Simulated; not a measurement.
# C4H12BN: single points with varied inputs

How do the results and run time of C4H12BN respond when the settings are drawn wide?

Computed with an electronic-structure code, Gaussian basis. Level: the settings change from run to run.

1 further run of the same task is left out (it didn't finish). Runs told in other sessions of the task aren't counted.

### Step 1. The geometry

The structure was relaxed beforehand with PBE0-D4 in a triple-zeta def2 set.

SMILES `BN(C)C(C)C`, 18 atoms, charge 0, spin multiplicity 1.

Atoms are counted from 1 here; the program's logs count them from 0.

Bond lengths: B1–N2 1.386 Å, B1–H7 1.198 Å, B1–H8 1.195 Å, N2–C3 1.448 Å, N2–C4 1.467 Å, C3–H9 1.096 Å, C3–H10 1.095 Å, C3–H11 1.088 Å, C4–C5 1.523 Å, C4–C6 1.516 Å, C4–H12 1.098 Å, C5–H13 1.092 Å, C5–H14 1.093 Å, C5–H15 1.093 Å, C6–H16 1.092 Å, C6–H17 1.091 Å, C6–H18 1.092 Å. Angles: N2–B1–H7 118.4°, N2–B1–H8 120.7°, H7–B1–H8 120.9°, B1–N2–C3 121.7°, B1–N2–C4 125.4°, C3–N2–C4 112.8°, N2–C3–H9 110.8°, N2–C3–H10 111.5°, N2–C3–H11 109.7°, H9–C3–H10 107.7°, H9–C3–H11 108.8°, H10–C3–H11 108.4°, N2–C4–C5 110.9°, N2–C4–C6 113.2°, N2–C4–H12 105.9°, C5–C4–C6 111.0°, C5–C4–H12 108.1°, C6–C4–H12 107.4° and more.

### Step 2. r2SCAN/cc-pVTZ-DK

Options: atoms shaken by 0.08 Å, finite nuclei, D3(BJ) with three-body dispersion, the search for lower states set to light.

Input file in.yaml:

```yaml
crystal:
  periodic: [false, false, false]
  atoms:
    - {symbol: B, position_ang: [-0.734314, -0.821612, 1.489182]}
    - {symbol: N, position_ang: [-0.128338, -0.811369, 0.128703]}
    - {symbol: C, position_ang: [0.154023, -1.910495, -0.548799]}
    - {symbol: C, position_ang: [-0.003215, 0.491960, -0.419030]}
    - {symbol: C, position_ang: [1.362398, 0.912417, -0.135796]}
    - {symbol: C, position_ang: [-0.971676, 1.636125, -0.058463]}
    - {symbol: H, position_ang: [-0.903429, -2.065156, 1.872081]}
    - {symbol: H, position_ang: [-1.131777, 0.151464, 2.062149]}
    - {symbol: H, position_ang: [-0.534722, -1.829830, -1.491952]}
    - {symbol: H, position_ang: [1.227670, -1.866183, -0.960896]}
    - {symbol: H, position_ang: [-0.037015, -2.760958, -0.057237]}
    - {symbol: H, position_ang: [-0.082563, 0.328743, -1.512099]}
    - {symbol: H, position_ang: [2.226127, 0.091732, -0.588033]}
    - {symbol: H, position_ang: [1.881371, 1.793409, -0.775363]}
    - {symbol: H, position_ang: [1.662712, 1.096821, 0.890652]}
    - {symbol: H, position_ang: [-0.712214, 2.597776, -0.781018]}
    - {symbol: H, position_ang: [-0.820474, 1.778783, 0.951723]}
    - {symbol: H, position_ang: [-1.996036, 1.348709, -0.046731]}
basis:
  gaussian: {orbitals: cc-pVTZ-DK, nuclear_model: gaussian}
hamiltonian: {xc: {name: r2SCAN}, dispersion: d3bjatm}
scf: {lower_state_search: light}
output: {forces: true}
```

Run with:

```bash
$ dft run in.yaml --threads 4 --pin off --events-out ev --progress --plain --max-ram 11315MiB
```

Log, shortened:

```text
Functional definition: r2SCAN
  name "r2SCAN"
  cite "Furness, Kaplan, Ning, Perdew & Sun, J. Phys. Chem. Lett. 11, 8208 (2020) doi:10.1021/acs.jpclett.0c02405"
  cite "Furness, Kaplan, Ning, Perdew & Sun, J. Phys. Chem. Lett. 11, 9248 (2020) doi:10.1021/acs.jpclett.0c03077"
  parent r2scan
[...]
1771 factors; their error is unknown
[...]
mean field -6509.02234435 eV, -239.2021591809 hartree, gradient 3.2e-5 eV, S^2 0.000000; 0 other end points of the search recorded, 0 dependent functions left out
[...]
reference -6509.02235884 eV, -239.2021597135 hartree; 24, 24 occupied and 324, 324 virtual orbitals, 1771 factors
Total energy: -6509.14043106 eV, -239.2064987876 hartree
Relativity: scalar
Atom 0 at    -0.734314    -0.821612     1.489182 Å, force     0.640495    -2.985420    -2.113344 eV/Å
Atom 1 at    -0.128338    -0.811369     0.128703 Å, force    -4.147149     3.842510     8.403982 eV/Å
Atom 2 at     0.154023    -1.910495    -0.548799 Å, force     1.693353     0.683060    -7.088828 eV/Å
Atom 3 at    -0.003215     0.491960    -0.419030 Å, force    -0.018743     0.777651    -3.000084 eV/Å
Atom 4 at     1.362398     0.912417    -0.135796 Å, force     6.769424     0.562128    -3.186294 eV/Å
Atom 5 at    -0.971676     1.636125    -0.058463 Å, force     1.126328     0.727740    -2.650930 eV/Å
Atom 6 at    -0.903429    -2.065156     1.872081 Å, force     0.202323     2.008499    -0.089763 eV/Å
Atom 7 at    -1.131777     0.151464     2.062149 Å, force     0.273751    -0.260754    -0.085105 eV/Å
Atom 8 at    -0.534722    -1.829830    -1.491952 Å, force     1.180288    -0.915510     0.888230 eV/Å
Atom 9 at     1.227670    -1.866183    -0.960896 Å, force    -1.158631    -0.477365     0.442715 eV/Å
Atom 10 at    -0.037015    -2.760958    -0.057237 Å, force    -0.552877    -3.092422     1.855001 eV/Å
Atom 11 at    -0.082563     0.328743    -1.512099 Å, force     0.013818     0.256320     0.070210 eV/Å
Atom 12 at     2.226127     0.091732    -0.588033 Å, force    -2.494663     1.556225     1.543915 eV/Å
Atom 13 at     1.881371     1.793409    -0.775363 Å, force    -1.921908    -1.272854     1.356736 eV/Å
Atom 14 at     1.662712     1.096821     0.890652 Å, force    -0.426934    -0.108200     0.285204 eV/Å
Atom 15 at    -0.712214     2.597776    -0.781018 Å, force    -0.840735    -2.508522     2.137493 eV/Å
Atom 16 at    -0.820474     1.778783     0.951723 Å, force     0.703199     1.432520     2.117610 eV/Å
Atom 17 at    -1.996036     1.348709    -0.046731 Å, force    -1.041341    -0.225605    -0.886748 eV/Å
Dipole moment:     0.082323     0.124019    -0.259826 e Å
```

Run time: 7.5 s. Hardware: 4 threads of Arm Neoverse V2, shared host.

Largest force 10.129 eV/Å, dipole 1.44 D.

### Step 3. wB97X-V/pcseg-2

This run has relativity set to none, high accuracy.

Input file in.yaml:

```yaml
crystal:
  periodic: [false, false, false]
  atoms:
    - {symbol: B, position_ang: [-0.818737, -0.919219, 1.466323]}
    - {symbol: N, position_ang: [-0.271697, -0.768875, 0.202021]}
    - {symbol: C, position_ang: [0.142865, -1.908916, -0.588867]}
    - {symbol: C, position_ang: [0.008650, 0.511253, -0.456404]}
    - {symbol: C, position_ang: [1.452768, 0.936994, -0.223396]}
    - {symbol: C, position_ang: [-0.953584, 1.613051, -0.057056]}
    - {symbol: H, position_ang: [-0.959015, -2.028199, 1.897404]}
    - {symbol: H, position_ang: [-1.139895, 0.034656, 2.109778]}
    - {symbol: H, position_ang: [-0.405370, -1.943938, -1.537125]}
    - {symbol: H, position_ang: [1.211576, -1.866713, -0.824527]}
    - {symbol: H, position_ang: [-0.050748, -2.827158, -0.037643]}
    - {symbol: H, position_ang: [-0.124738, 0.332362, -1.531578]}
    - {symbol: H, position_ang: [2.158071, 0.156239, -0.514908]}
    - {symbol: H, position_ang: [1.689093, 1.833708, -0.801085]}
    - {symbol: H, position_ang: [1.608506, 1.159261, 0.835302]}
    - {symbol: H, position_ang: [-0.786362, 2.486648, -0.691094]}
    - {symbol: H, position_ang: [-0.808391, 1.917306, 0.980263]}
    - {symbol: H, position_ang: [-1.990492, 1.292941, -0.175408]}
basis:
  gaussian: {orbitals: pcseg-2}
hamiltonian: {xc: {name: wB97X-V}, pseudopotentials: {relativity: none}}
accuracy: high
output: {forces: true}
```

Launched as before.

Log, shortened:

```text
Functional definition: wB97X-V
  name "wB97X-V"
  cite "Mardirossian & Head-Gordon, Phys. Chem. Chem. Phys. 16, 9904 (2014) doi:10.1039/C3CP54374A"
  cite "Becke, J. Chem. Phys. 107, 8554 (1997) doi:10.1063/1.475007"
  cite "Vydrov & Van Voorhis, J. Chem. Phys. 133, 244103 (2010) doi:10.1063/1.3521275"
[...]
      + integral(e_c_pw_opposite_spin*poly(b97_u_opposite, cos0, cos1)) + vv10(b, c)
6609 factors; integrals over basis functions are off by at most 1.9e-8 eV
645 factors; integrals over basis functions are off by at most 2.4e-9 eV
[...]
mean field -6511.58379283 eV, -239.2962906763 hartree, gradient 4.8e-8 eV, S^2 0.000000; 0 other end points of the search recorded, 0 dependent functions left out
[...]
reference -6511.58379255 eV, -239.2962906660 hartree; 24, 24 occupied and 324, 324 virtual orbitals, 6609 factors
Total energy: -6511.58379255 eV, -239.2962906660 hartree
[...]
Atom 8 at    -0.405370    -1.943938    -1.537125 Å, force    -0.009569    -0.003164     0.002618 eV/Å
Atom 9 at     1.211576    -1.866713    -0.824527 Å, force     0.001084    -0.004217     0.007008 eV/Å
Atom 10 at    -0.050748    -2.827158    -0.037643 Å, force     0.002842    -0.019074    -0.007433 eV/Å
Atom 11 at    -0.124738     0.332362    -1.531578 Å, force    -0.006254     0.008164    -0.004582 eV/Å
Atom 12 at     2.158071     0.156239    -0.514908 Å, force     0.009553    -0.012374    -0.001220 eV/Å
Atom 13 at     1.689093     1.833708    -0.801085 Å, force     0.001703     0.020427    -0.008864 eV/Å
Atom 14 at     1.608506     1.159261     0.835302 Å, force     0.003218     0.004406     0.027128 eV/Å
Atom 15 at    -0.786362     2.486648    -0.691094 Å, force     0.002996     0.016432    -0.013980 eV/Å
Atom 16 at    -0.808391     1.917306     0.980263 Å, force     0.006742     0.013610     0.010031 eV/Å
Atom 17 at    -1.990492     1.292941    -0.175408 Å, force    -0.019917    -0.006224    -0.003825 eV/Å
Dipole moment:     0.168659     0.080783    -0.368021 e Å
```

Wall time 93 s (4 threads of Arm Neoverse V2, shared host); peak memory 5.2 GiB.

Largest force 0.304 eV/Å, dipole 1.98 D.

### Step 4. SVWN5/6-31G

This run has charge +1, multiplicity 2.

Edit in.yaml of step 3 so:

```diff
@@ -22,5 +22,6 @@
 basis:
-  gaussian: {orbitals: pcseg-2}
-hamiltonian: {xc: {name: wB97X-V}, pseudopotentials: {relativity: none}}
-accuracy: high
+  gaussian: {orbitals: 6-31G}
+total_charge: 1
+magnetization: {spin_polarized: true, initial_magnetization: 1}
+hamiltonian: {xc: {name: SVWN5}}
 output: {forces: true}
```

Same command.

Log, shortened:

```text
Functional definition: SVWN5
  name "SVWN5"
  cite "Dirac, Proc. Camb. Phil. Soc. 26, 376 (1930) doi:10.1017/S0305004100016108"
  cite "Slater, Phys. Rev. 81, 385 (1951) doi:10.1103/PhysRev.81.385"
  cite "Vosko, Wilk & Nusair, Can. J. Phys. 58, 1200 (1980) doi:10.1139/p80-159"
[...]
1150 factors; integrals over basis functions are off by at most 2.3e-4 eV
[...]
mean field -6438.66579585 eV, -236.6166037131 hartree, gradient 2.8e-5 eV, S^2 0.751359; 6 other end points of the search recorded, 0 dependent functions left out
[...]
reference -6438.66582099 eV, -236.6166046369 hartree; 24, 23 occupied and 54, 55 virtual orbitals, 1150 factors
Total energy: -6438.66582099 eV, -236.6166046369 hartree
Atom 0 at    -0.818737    -0.919219     1.466323 Å, force    -1.392253    -0.372973     3.124843 eV/Å
[...]
Atom 8 at    -0.405370    -1.943938    -1.537125 Å, force    -0.190832     0.079449    -0.550961 eV/Å
Atom 9 at     1.211576    -1.866713    -0.824527 Å, force     0.591856     0.205230    -0.321710 eV/Å
Atom 10 at    -0.050748    -2.827158    -0.037643 Å, force    -0.081843    -0.384346     0.193632 eV/Å
Atom 11 at    -0.124738     0.332362    -1.531578 Å, force     0.230846    -0.193745    -0.539564 eV/Å
Atom 12 at     2.158071     0.156239    -0.514908 Å, force     0.243955    -0.405293    -0.169322 eV/Å
Atom 13 at     1.689093     1.833708    -0.801085 Å, force    -0.221562     0.359617    -0.273868 eV/Å
Atom 14 at     1.608506     1.159261     0.835302 Å, force     0.073460     0.145533     0.412744 eV/Å
Atom 15 at    -0.786362     2.486648    -0.691094 Å, force     0.181987     0.325874    -0.242690 eV/Å
Atom 16 at    -0.808391     1.917306     0.980263 Å, force     0.008573     0.316938     0.502525 eV/Å
Atom 17 at    -1.990492     1.292941    -0.175408 Å, force    -0.424961    -0.118736    -0.045274 eV/Å
Dipole moment:     0.114943    -0.251443    -0.289166 e Å
```

Run time: 1.7 s. Hardware: 4 threads of Arm Neoverse V2, shared host.

Largest force 4.395 eV/Å, ⟨S²⟩ 0.751.

### Step 5. LC-wPBE/pcseg-2

This run has charge +1, multiplicity 2, restricted open-shell orbitals.

Edit in.yaml of step 4 so:

```diff
@@ -22,6 +22,6 @@
 basis:
-  gaussian: {orbitals: 6-31G}
+  gaussian: {orbitals: pcseg-2}
 total_charge: 1
-magnetization: {spin_polarized: true, initial_magnetization: 1}
-hamiltonian: {xc: {name: SVWN5}}
+magnetization: {spin_polarized: false, initial_magnetization: 1}
+hamiltonian: {xc: {name: LC-wPBE}}
 output: {forces: true}
```

Launched as before.

Log, shortened:

```text
Functional definition: LC-wPBE
  name "LC-wPBE"
  cite "Vydrov & Scuseria, J. Chem. Phys. 125, 234109 (2006) doi:10.1063/1.2409292"
  cite "Heyd & Scuseria, J. Chem. Phys. 120, 7274 (2004) doi:10.1063/1.1668634"
  cite "Ernzerhof & Perdew, J. Chem. Phys. 109, 3313 (1998) doi:10.1063/1.476928"
  cite "Perdew, Burke & Ernzerhof, Phys. Rev. Lett. 77, 3865 (1996) doi:10.1103/PhysRevLett.77.3865"
  parent pbe
[...]
1594 factors; their error is unknown
591 factors; integrals over basis functions are off by at most 2.5e-5 eV
[...]
mean field -6499.93001812 eV, -238.8680223550 hartree, gradient 2.1e-5 eV, S^2 0.750000; 1 other end points of the search recorded, 0 dependent functions left out
[...]
reference -6499.93001813 eV, -238.8680223554 hartree; 24, 23 occupied and 324, 325 virtual orbitals, 1594 factors
Total energy: -6499.93001813 eV, -238.8680223554 hartree
[...]
Atom 8 at    -0.405370    -1.943938    -1.537125 Å, force     0.031650     0.233976     0.048263 eV/Å
Atom 9 at     1.211576    -1.866713    -0.824527 Å, force    -0.056068     0.304715    -0.031333 eV/Å
Atom 10 at    -0.050748    -2.827158    -0.037643 Å, force     0.002004     0.073494    -0.032587 eV/Å
Atom 11 at    -0.124738     0.332362    -1.531578 Å, force     0.183144    -0.197061     0.171844 eV/Å
Atom 12 at     2.158071     0.156239    -0.514908 Å, force    -0.044302     0.094424    -0.011872 eV/Å
Atom 13 at     1.689093     1.833708    -0.801085 Å, force    -0.304654    -0.140011     0.029552 eV/Å
Atom 14 at     1.608506     1.159261     0.835302 Å, force     0.025470     0.047370    -0.108816 eV/Å
Atom 15 at    -0.786362     2.486648    -0.691094 Å, force     0.025960    -0.192408     0.020792 eV/Å
Atom 16 at    -0.808391     1.917306     0.980263 Å, force     0.004809     0.073155    -0.112125 eV/Å
Atom 17 at    -1.990492     1.292941    -0.175408 Å, force     0.049923     0.100106    -0.048010 eV/Å
Dipole moment:     0.053105    -0.388355    -0.188943 e Å
```

Run time: 12 s. Hardware: 4 threads of Arm Neoverse V2, shared host; peak memory 1.1 GiB.

Largest force 5.299 eV/Å.

[end of part 1 of 2]
